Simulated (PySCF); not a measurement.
# HBr (hydrogen bromide) at PBE/cc-pVTZ

What is the vertical singlet–triplet gap of HBr (hydrogen bromide) at PBE/cc-pVTZ? Input form: a Python script.

Program for the calculation: PySCF 2.14.0.

8 further runs of the same task are left out: 8 set aside as unsound or not needed.

**Experimental background.**

From NIST CCCBDB, for the gas: dipole moment 0.83 D.

The results are compared with them further down.

### 1 The system as given

HBr has 2 atoms, charge 0, and is taken as a singlet. SMILES: `Br`. Geometry: relaxed at PBE0-D4/def2-TZVP.

Bond lengths: Br1–H2 1.420 Å.

### 2 The energy at PBE/cc-pVTZ

File run.py:

```python
from pyscf import gto, dft

system = gto.M(
    atom='''
Br  -0.603220   0.217960  -0.305050
H    0.603220  -0.217960   0.305050
''',
    max_memory=1860,
    basis='cc-pvtz',
    verbose=3,
    spin=0,
)

myscf = dft.RKS(system)
myscf.xc = 'pbe'
myscf.grids.level = 5
myscf.conv_tol = 1e-10
myscf.kernel()
if not myscf.converged:
    myscf = myscf.newton().run(myscf.mo_coeff, myscf.mo_occ)

e_final = myscf.e_tot
print('E = %.10f Eh' % e_final)
```

Command:

```
$ OMP_NUM_THREADS=1 python run.py
```

Log:

```text
converged SCF energy = -2574.41445601431
E = -2574.4144560143 Eh
```

It took 2.6 s on 1 thread of Arm Neoverse V2, shared host; peak memory 0.27 GiB.

### 3 The triplet at the same level

File calc.py:

```python
from pyscf import gto, dft

mol = gto.M(
    atom='Br -0.603220 0.217960 -0.305050; H 0.603220 -0.217960 0.305050',
    spin=2,
    verbose=3,
    max_memory=1860,
    basis='cc-pvtz',
    charge=0,
)

mf = dft.UKS(mol)
mf.xc = 'pbe'
mf.conv_tol = 1e-10
mf.grids.level = 5
mf.kernel()
if not mf.converged:
    mf = mf.newton().run(mf.mo_coeff, mf.mo_occ)

energy = mf.e_tot
print('E = %.10f Eh' % energy)
```

Command:

```
$ OMP_NUM_THREADS=1 python calc.py
```

Log:

```text
WARN: HOMO -0.0406613842035766 >= LUMO -0.299070934195562

WARN: HOMO -0.0736621805522191 >= LUMO -0.344590311079011

WARN: HOMO -0.0689894849151242 >= LUMO -0.305957870872383

WARN: HOMO -0.0695150694046331 >= LUMO -0.305395392046502

WARN: HOMO -0.0713307765131743 >= LUMO -0.303549600445278

WARN: HOMO -0.0702289692235949 >= LUMO -0.302382574925984

WARN: HOMO -0.0706098754471638 >= LUMO -0.302258100384203

WARN: HOMO -0.0706866964167725 >= LUMO -0.302363628936726

WARN: HOMO -0.0706797517096822 >= LUMO -0.302353577508137

WARN: HOMO -0.0706794757533453 >= LUMO -0.302353906559825

WARN: HOMO -0.070679585062229 >= LUMO -0.302353842987767

converged SCF energy = -2574.18499553618  <S^2> = 2.00262  2S+1 = 3.0017461
E = -2574.1849955362 Eh
```

Wall time 5.1 s (1 thread of Arm Neoverse V2, shared host); peak memory 0.28 GiB.

### 4 Outcome

Level: PBE/cc-pVTZ.

| quantity | value |
| --- | --- |
| singlet: total energy | -2574.41446 Eh |
| singlet: dipole moment | 0.91 D |
| singlet: HOMO energy | -7.42 eV |
| singlet: LUMO energy | -1.17 eV |
| singlet: HOMO–LUMO gap | 6.26 eV |
| triplet: total energy | -2574.18500 Eh |
| triplet: dipole moment | 1.34 D |
| triplet: HOMO energy (highest over α and β) | -1.92 eV |
| triplet: ⟨S²⟩ | 2.003 |
| vertical energy of the triplet above the singlet | 6.244 eV |

What this shows: At this shape the triplet lies 6.24 eV (602 kJ/mol) above the singlet. At PBE/cc-pVTZ: The measured dipole moment is 0.83 D (NIST CCCBDB); the computed value is 0.08 D (10 %) too high.
